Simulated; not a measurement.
# GePt2: exchanged sites, part 2 of 3

This session takes GePt2 and sets out to exchange atoms between two sublattices and find what the disorder costs.

DFT PBE, scalar-relativistic, plane waves, PAW. The steps go on from the part before.

## Step 4: The log goes on: Ge and Pt exchanged on 1 pairs of sites drawn at random in a supercell of the crystal

Output, continued:

```text
basis re-selected at this cell: Δ(F+E_penalty+E_count) = -3.234e-4 eV, ΔP = -0.001 GPa vs the last step (what re-selecting the basis moved, of the pressure what is left beyond the Pulay correction that the steps carried, after the strain that the cell walked since its last selection, with what the two solves' SCF thresholds leave and, on support functions, any second-order correction that the steps lacked; it is no measure of the basis error at this ecutwfc). This SCF's stress stands 1.29e-1 GPa from its target on what of the cell is left free (relax.cell.stress_tol is 3.00e-1 GPa) and its largest allowed force component is 1.61e-2 eV/Å (relax.f_tol is 4.00e-2 eV/Å): within both
SCF converged after 6 iterations
Free energy (F): -176052.434601 eV
Harris-Foulkes:  -176052.434601 eV  (|F-HF|=0.00e0)
Internal energy: -176052.433594 eV  (E = F + TS)
E sigma→0 (E₀):  -176052.434097 eV
Entropy (-TS):   -0.001007 eV (-0.056 meV/atom)
Fermi energy:    19.160608 eV
--- Per-component energies (eV) ---
  E_band       = -2450.668453
  E_kinetic    = 8340.319073
  E_local      = -31275.234402  (includes V_loc(G=0)·N_el)
  E_nonlocal   = 4924.059647
  E_hartree    = 12473.463134
  E_xc         = -3597.934758
  E_vxc        = -4026.760973  (∫ρ·V_xc dr)
  E_paw        = -125581.729560  (= ΣΔE_a)
  E_vpaw       = -5359.982683  (= ΣTr[D̂ρ^β])
  E_aug_tail   = 0.004387  (compensation charges beyond the density's cutoff)
  E_ewald      = -41335.381115
  E_smearing   = -0.001007  (= −TS)
  E_closure    = -0.000000  (closes the sum)
  Σ components = -176052.434601   (vs F -176052.434601, Δ=0.00e0)
--- Forces (eV/Å), atoms counted from 1 ---
  atom   1  Ge    -0.00847531    -0.01331335     0.00406165
  atom   2  Ge    -0.00349106    -0.00701054    -0.00330792
  atom   3  Pt    -0.00129685     0.00015525    -0.00261891
  atom   4  Ge     0.01195020     0.00796007     0.00811787
  atom   5  Ge    -0.00389637     0.01023049    -0.00298337
  atom   6  Ge    -0.00418632     0.00977324     0.00496283
  atom   7  Pt    -0.00134469     0.00472575     0.00529423
  atom   8  Ge     0.01319791     0.00710098    -0.00669622
  atom   9  Pt    -0.00345768     0.00866612    -0.00528045
  atom  10  Pt    -0.00187435     0.00904460     0.00542675
  atom  11  Pt    -0.00003982     0.00183420    -0.00325356
  atom  12  Pt    -0.00107558     0.00018600     0.00451233
  atom  13  Pt    -0.00066735     0.00526080    -0.00293210
  atom  14  Pt    -0.00918606    -0.00987692     0.00232089
  atom  15  Pt    -0.00226922    -0.01611116    -0.00450062
  atom  16  Pt     0.00938004    -0.00935335    -0.00014068
  atom  17  Pt     0.00709655    -0.00923164    -0.00348661
  atom  18  Pt    -0.00036439    -0.00004127     0.00050392
  max |Σ_I F_I| component: 7.24e-7 eV/Å
--- Stress (GPa, compression-positive) ---
       -0.030175       0.099015      -0.002282
        0.099015       0.067857      -0.003577
       -0.002282      -0.003577       0.011897
  P = ⅓ Tr σ = 0.0165 GPa (0.165 kbar)
--- Band table (eV) ---
  k-point 0: bands = ["-79.2564", "-79.2534", "-79.2315", "-79.2276", "-79.2260", "-79.2215", "-78.8658", "-78.8644", "-78.8575", "-78.8507", "-78.8225", "-78.8174", "-33.6106", "-33.6087", "-33.5990", "-33.5955", "-33.5908", "-33.5853", "-33.5731", "-33.5691", "-33.5433", "-33.5397", "-33.5335", "-33.5312", "-33.4266", "-33.4058", "-33.3899", "-33.3817", "-33.3676", "-33.3572", "-33.1914", "-33.1891", "-33.1816", "-33.1723", "-33.1669", "-33.1619", "-33.1186", "-33.1066", "-33.0981", "-33.0971", "-33.0876", "-33.0749", "-33.0675", "-33.0633", "-33.0615", "-33.0571", "-32.9892", "-32.9873", "-5.7854", "-5.7807", "-5.7776", "-5.7763", "-5.7751", "-5.7722", "-5.7709", "-5.7676", "-5.7604", "-5.7591", "-5.7546", "-5.7543", "-5.7535", "-5.7505", "-5.7497", "-5.7495", "-5.7492", "-5.7490", "-5.7452", "-5.7447", "-5.7442", "-5.7429", "-5.7259", "-5.7249", "-5.7248", "-5.7240", "-5.7205", "-5.7197", "-5.7175", "-5.7169", "7.9381", "8.6399", "8.7600", "8.9779", "9.3298", "9.4261", "11.9917", "12.0733", "12.2048", "12.5972", "12.6551", "12.8253", "13.7160", "13.7759", "13.7848", "13.9586", "13.9715", "14.0576", "14.1915", "14.2724", "14.3098", "14.3834", "14.5681", "14.6338", "14.7153", "14.7517", "14.7749", "14.8211", "14.8486", "15.0198", "15.0562", "15.1617", "15.2354", "15.2754", "15.3732", "15.4700", "15.4942", "15.5572", "15.6142", "15.8011", "15.9943", "16.0461", "16.2431", "16.3357", "16.4120", "16.4302", "16.5223", "16.5982", "16.7621", "16.8958", "16.9800", "17.0452", "17.1530", "17.1969", "17.2519", "17.2889", "17.3437", "17.4458", "17.4850", "17.5300", "17.6615", "17.6940", "17.8059", "17.8231", "18.0370", "18.0585", "18.1431", "18.2321", "18.3735", "18.4345", "18.4688", "19.3613", "20.0368", "20.2850", "20.3048", "20.4815", "21.1350", "21.2580", "21.3459", "21.5921", "21.6166", "21.8920", "22.2011", "22.5724", "22.8059", "22.9000", "23.0568", "23.4397", "23.9185", "24.0620", "24.6126", "25.4257", "25.4974", "25.6476", "25.9426", "26.2955", "26.3526", "26.4983", "26.8930", "27.1153", "27.8425", "27.9345"]
  k-point 1: bands = ["-79.2564", "-79.2534", "-79.2315", "-79.2276", "-79.2260", "-79.2215", "-78.8658", "-78.8644", "-78.8575", "-78.8507", "-78.8225", "-78.8174", "-33.6106", "-33.6087", "-33.5990", "-33.5955", "-33.5908", "-33.5853", "-33.5731", "-33.5691", "-33.5434", "-33.5393", "-33.5340", "-33.5310", "-33.4266", "-33.4058", "-33.3899", "-33.3815", "-33.3679", "-33.3571", "-33.1913", "-33.1892", "-33.1816", "-33.1723", "-33.1669", "-33.1618", "-33.1186", "-33.1067", "-33.0983", "-33.0970", "-33.0876", "-33.0750", "-33.0675", "-33.0632", "-33.0615", "-33.0571", "-32.9892", "-32.9873", "-5.7854", "-5.7807", "-5.7776", "-5.7763", "-5.7751", "-5.7722", "-5.7709", "-5.7676", "-5.7604", "-5.7591", "-5.7546", "-5.7543", "-5.7535", "-5.7505", "-5.7497", "-5.7495", "-5.7492", "-5.7490", "-5.7452", "-5.7447", "-5.7442", "-5.7429", "-5.7259", "-5.7249", "-5.7248", "-5.7240", "-5.7205", "-5.7197", "-5.7175", "-5.7169", "7.9379", "8.6398", "8.7599", "8.9776", "9.3300", "9.4271", "11.9923", "12.0754", "12.2040", "12.5976", "12.6510", "12.8196", "13.7192", "13.7753", "13.7866", "13.9598", "13.9726", "14.0579", "14.1911", "14.2706", "14.3146", "14.3816", "14.5671", "14.6334", "14.7172", "14.7542", "14.7744", "14.8203", "14.8530", "15.0204", "15.0533", "15.1619", "15.2354", "15.2764", "15.3718", "15.4684", "15.4887", "15.5556", "15.6167", "15.8007", "15.9933", "16.0513", "16.2438", "16.3354", "16.4109", "16.4338", "16.5193", "16.5992", "16.7632", "16.8959", "16.9805", "17.0391", "17.1538", "17.1955", "17.2528", "17.2892", "17.3461", "17.4456", "17.4845", "17.5301", "17.6602", "17.6945", "17.8059", "17.8216", "18.0359", "18.0583", "18.1419", "18.2312", "18.3748", "18.4353", "18.4694", "19.3614", "20.0415", "20.2897", "20.3069", "20.4830", "21.1397", "21.2553", "21.3490", "21.5868", "21.6149", "21.8882", "22.1944", "22.5680", "22.8020", "22.8949", "23.0604", "23.4338", "23.9215", "24.0621", "24.6109", "25.4277", "25.4918", "25.6558", "25.9422", "26.3018", "26.3634", "26.5083", "26.9074", "27.1188", "27.8320", "27.9200"]
  k-point 2: bands = ["-79.2564", "-79.2534", "-79.2315", "-79.2276", "-79.2260", "-79.2215", "-78.8658", "-78.8644", "-78.8575", "-78.8507", "-78.8225", "-78.8174", "-33.6101", "-33.6082", "-33.5986", "-33.5972", "-33.5907", "-33.5858", "-33.5754", "-33.5674", "-33.5419", "-33.5398", "-33.5337", "-33.5311", "-33.4256", "-33.4061", "-33.3960", "-33.3761", "-33.3680", "-33.3569", "-33.1948", "-33.1850", "-33.1814", "-33.1720", "-33.1688", "-33.1604", "-33.1193", "-33.1075", "-33.1001", "-33.0955", "-33.0875", "-33.0742", "-33.0661", "-33.0645", "-33.0607", "-33.0580", "-32.9892", "-32.9872", "-5.7855", "-5.7807", "-5.7776", "-5.7771", "-5.7740", "-5.7722", "-5.7709", "-5.7676", "-5.7613", "-5.7583", "-5.7559", "-5.7543", "-5.7528", "-5.7507", "-5.7498", "-5.7494", "-5.7493", "-5.7488", "-5.7451", "-5.7448", "-5.7441", "-5.7429", "-5.7273", "-5.7256", "-5.7234", "-5.7229", "-5.7206", "-5.7199", "-5.7177", "-5.7170", "7.4099", "8.6891", "8.8738", "9.2322", "9.4695", "9.6322", "12.1559", "12.2905", "12.4646", "12.8486", "13.0303", "13.1358", "13.3212", "13.5247", "13.6100", "13.7323", "13.8321", "13.9249", "13.9909", "14.0579", "14.1894", "14.3552", "14.3810", "14.3992", "14.5813", "14.6486", "14.7587", "14.8290", "14.9292", "15.0642", "15.1058", "15.1743", "15.2149", "15.4101", "15.4843", "15.4880", "15.5536", "15.7190", "15.7945", "15.9140", "16.0147", "16.1067", "16.1511", "16.2157", "16.3284", "16.3808", "16.4947", "16.6589", "16.7318", "16.8191", "16.9613", "17.0618", "17.1860", "17.2083", "17.2710", "17.3624", "17.4191", "17.4856", "17.4907", "17.5472", "17.6129", "17.6459", "17.7385", "17.7918", "17.9239", "18.0693", "18.1917", "18.2463", "18.2923", "18.4527", "18.8358", "18.8759", "18.9601", "19.9872", "20.2618", "20.4757", "20.7857", "20.8417", "20.9379", "21.5549", "21.9453", "22.0671", "22.4853", "22.5754", "22.8496", "22.9683", "23.5846", "23.9822", "24.2215", "24.4497", "24.7669", "25.4625", "25.9046", "26.0329", "26.1510", "26.4425", "26.7585", "26.8349", "27.3561", "27.5493", "27.7120", "27.9668"]
  k-point 3: bands = ["-79.2564", "-79.2534", "-79.2315", "-79.2276", "-79.2260", "-79.2215", "-78.8658", "-78.8644", "-78.8575", "-78.8507", "-78.8225", "-78.8174", "-33.6101", "-33.6082", "-33.5986", "-33.5971", "-33.5908", "-33.5858", "-33.5754", "-33.5674", "-33.5419", "-33.5397", "-33.5337", "-33.5311", "-33.4256", "-33.4061", "-33.3960", "-33.3762", "-33.3679", "-33.3569", "-33.1947", "-33.1850", "-33.1814", "-33.1720", "-33.1688", "-33.1604", "-33.1192", "-33.1074", "-33.1000", "-33.0960", "-33.0874", "-33.0743", "-33.0661", "-33.0644", "-33.0606", "-33.0579", "-32.9893", "-32.9872", "-5.7855", "-5.7807", "-5.7777", "-5.7770", "-5.7740", "-5.7722", "-5.7709", "-5.7676", "-5.7613", "-5.7583", "-5.7559", "-5.7543", "-5.7528", "-5.7507", "-5.7498", "-5.7494", "-5.7492", "-5.7488", "-5.7451", "-5.7448", "-5.7441", "-5.7429", "-5.7273", "-5.7256", "-5.7234", "-5.7229", "-5.7206", "-5.7199", "-5.7177", "-5.7170", "7.4098", "8.6892", "8.8732", "9.2330", "9.4697", "9.6321", "12.1550", "12.2910", "12.4598", "12.8450", "13.0328", "13.1429", "13.3290", "13.5241", "13.6073", "13.7319", "13.8322", "13.9240", "13.9896", "14.0562", "14.1906", "14.3564", "14.3791", "14.3995", "14.5788", "14.6493", "14.7575", "14.8288", "14.9296", "15.0645", "15.1036", "15.1731", "15.2140", "15.4123", "15.4809", "15.4877", "15.5536", "15.7239", "15.7955", "15.9153", "16.0137", "16.1061", "16.1533", "16.2095", "16.3276", "16.3831", "16.4935", "16.6583", "16.7326", "16.8200", "16.9643", "17.0630", "17.1878", "17.2057", "17.2732", "17.3642", "17.4176", "17.4838", "17.4928", "17.5457", "17.6099", "17.6451", "17.7384", "17.7926", "17.9218", "18.0693", "18.1929", "18.2443", "18.2970", "18.4532", "18.8355", "18.8750", "18.9591", "19.9885", "20.2635", "20.4798", "20.7840", "20.8389", "20.9389", "21.5507", "21.9448", "22.0708", "22.4859", "22.5802", "22.8581", "22.9662", "23.5773", "23.9837", "24.2136", "24.4434", "24.7615", "25.4740", "25.9072", "26.0278", "26.1474", "26.4370", "26.7526", "26.8341", "27.3553", "27.5489", "27.7159", "27.9815"]
--- Relaxed structure (22 steps of the walk, 22 accepted, 1 SCFs on fresh bases) ---
  F+E_penalty+E_count = -176052.43460055 eV   max|allowed force component| = 1.611e-2 eV/Å   (the final SCF, on the basis selected at the relaxed cell)
  cell:  # Å, volume = 286.0023 Å³
    - [3.5872135357882717, -5.975929755268046, 0.0006388145204455213]
    - [-6.945711269495733, 0.13204912989903045, -0.0003804328076259632]
    - [-0.0003944424769884245, 0.0005370720222474818, -6.969988877918153]
  atoms:
    - { symbol: Ge, position: [0.6053922596381636, 0.2754503938156167, 0.47237916856713924] }
    - { symbol: Ge, position: [0.6097802828981439, 0.2737257175827696, -0.027743501752473785] }
    - { symbol: Pt, position: [0.5972803467526339, 0.8939016642166551, 0.4716256223495426] }
    - { symbol: Ge, position: [0.28227344158996936, 0.6135438454901218, 0.2166980446726869] }
    - { symbol: Ge, position: [0.9462376707307026, 0.9484645564919519, 0.22539417070863899] }
    - { symbol: Ge, position: [0.946797444138125, 0.9484571546353242, 0.7195018436529418] }
    - { symbol: Pt, position: [0.899775890611991, 0.2768770939821855, 0.23334791211807854] }
    - { symbol: Ge, position: [1.2814915549131145, 0.612935733717836, 0.7245474305929602] }
    - { symbol: Pt, position: [0.6091853169382858, 0.5650402177458438, 0.2145099537367135] }
    - { symbol: Pt, position: [0.6090624238887239, 0.565845954775784, 0.7302045773781954] }
    - { symbol: Pt, position: [0.31903438843306453, -0.013191739340451484, 0.21949140218648502] }
    - { symbol: Pt, position: [0.3197156530601057, -0.013360477446625767, 0.7251938668546246] }
    - { symbol: Pt, position: [0.898858771584626, 0.275936843941866, 0.7114845126960012] }
    - { symbol: Pt, position: [0.619902964776413, -0.08942254974834397, -0.02724995275684967] }
    - { symbol: Pt, position: [0.24186921175592, 0.28210442500594124, 0.4724617627315872] }
    - { symbol: Pt, position: [0.22888572252351402, 0.272998265101223, 0.9720726873335388] }
    - { symbol: Pt, position: [0.9744669500349875, 0.6574522561409831, 0.472488872169784] }
    - { symbol: Pt, position: [0.9864312423315142, 0.6415403880913183, 0.9721129304604044] }
```

It took 3.1 min on 4 threads of AMD EPYC 7R43 (Zen 3), shared host; peak memory 1.3 GiB.

Relaxation path:

```csv
step,energy from step 1 (eV/cell),largest force component (eV/Å),pressure (GPa),volume (Å³)
1,0.0000,3.5620,6.04,285.38
2,-1.2199,0.6861,-2.82,296.69
3,-1.7524,0.6507,0.18,291.37
4,-2.0836,0.5946,1.03,290.05
5,-2.4515,0.4985,1.05,290.49
6,-2.7803,0.4123,0.17,292.47
7,-2.8907,0.6982,-0.10,293.73
8,-3.0602,0.2576,-0.27,294.28
9,-3.0741,0.1104,0.01,294.80
10,-3.1021,0.1359,0.07,294.22
11,-3.1199,0.0812,-0.06,294.30
12,-3.1280,0.0307,0.01,294.21
13,-3.1311,0.0376,0.04,294.06
14,-3.1341,0.0431,-0.03,293.98
15,-3.1479,0.1063,-0.06,293.12
16,-3.1889,0.1936,-0.15,291.84
17,-3.2822,0.3188,0.00,289.73
18,-3.4147,0.3801,0.39,287.10
19,-3.5436,0.1820,0.06,286.66
20,-3.6188,0.0628,0.11,286.10
21,-3.6373,0.0559,0.06,286.34
22,-3.6414,0.0161,0.02,286.00
23,-3.6417,0.0161,0.02,286.00
```

Step 1 is the start. Step 23 repeats the geometry before on a plane-wave basis chosen anew for that cell, so the energy can jump there without any move; the table keeps such jumps.

| input's cell | before | after | change |
| --- | --- | --- | --- |
| a (Å) | 6.824 | 6.970 | +2.1 % |
| b (Å) | 6.824 | 6.947 | +1.8 % |
| c (Å) | 7.076 | 6.970 | -1.5 % |
| β (°) | 90.00 | 90.01 | +0.01° |
| γ (°) | 120.00 | 122.06 | +2.06° |
| volume (Å³/atom) | 15.85 | 15.89 | +0.2 % |

Largest move: Pt13, 2.19 Å, apart from the change of the cell.

[end of part 2 of 3]
